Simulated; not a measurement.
Crystal: MoRh.

```
Rh Mo
1.0
     2.79543    0.00000    0.00000
    -1.39772    2.42092    0.00000
     0.00000    0.00000    4.43737
Rh Mo
1 1
Cartesian
  0.0000 1.6139 0.0000
  0.0000 0.0000 2.2187
```

The cell comes from a database or a generator and needn't be the stable form of this composition.

| Item | Value |
| --- | --- |
| Program | unnamed code |
| Task | single point |
| Functional | PBEsol |
| Potentials or basis | built-in PAW |
| Cutoff | 420 eV (not typed: the program's choice for these potentials) |
| k mesh | 11 × 11 × 6 |
| Occupations | fermi-dirac, width 0.05 eV |
| Spin | no spin polarisation |

On this cell: pressure -12.6 GPa; largest force under 0.003 eV/Å; band gap on the k mesh none (metal or under the smearing width).

The same run follows on a disturbed copy (atoms moved at random, drawn with an rms of 0.05 Å):

```xyz
2
Lattice="2.7954 0.0000 0.0000 -1.3977 2.4209 0.0000 0.0000 0.0000 4.4374" Properties=species:S:1:pos:R:3 pbc="T T T"
Rh   -0.0640    1.6546    0.0079
Mo    0.0171   -0.0153    2.2377
```

**Question.** What does the disturbed cell give?

**Answer.** The energy (extrapolated to zero smearing) moves by +9.1 meV/atom; pressure -12.3 GPa; largest force 0.383 eV/Å; band gap on the k mesh none (metal or under the smearing width).

Forces on the atoms (eV/Å):
```
Rh   0.307 -0.219  0.066
Mo  -0.307  0.219 -0.066
```

Stress tensor (GPa, compression positive):
```
-12.14  -0.84   0.12
 -0.84 -13.34  -0.08
  0.12  -0.08 -11.34
```

Caveats: the PAW data sets come from PBE, with cores solved anew for the run's functional, which leaves a small shift of forces and pressure.

Timing: of two timed runs behind this (PBEsol single point; inputs of 2 atoms), the shorter needed 2.5 s of wall time and the longer 12 s, on one thread of Intel Xeon at 2.3 GHz. Launch command: `dft run input.yaml --threads 1 --pin off --max-ram 3584MiB --backend cpu --events-out ev --progress --plain --runs-dir out`. The hosts were shared, so the times are rough. The program was a development build.
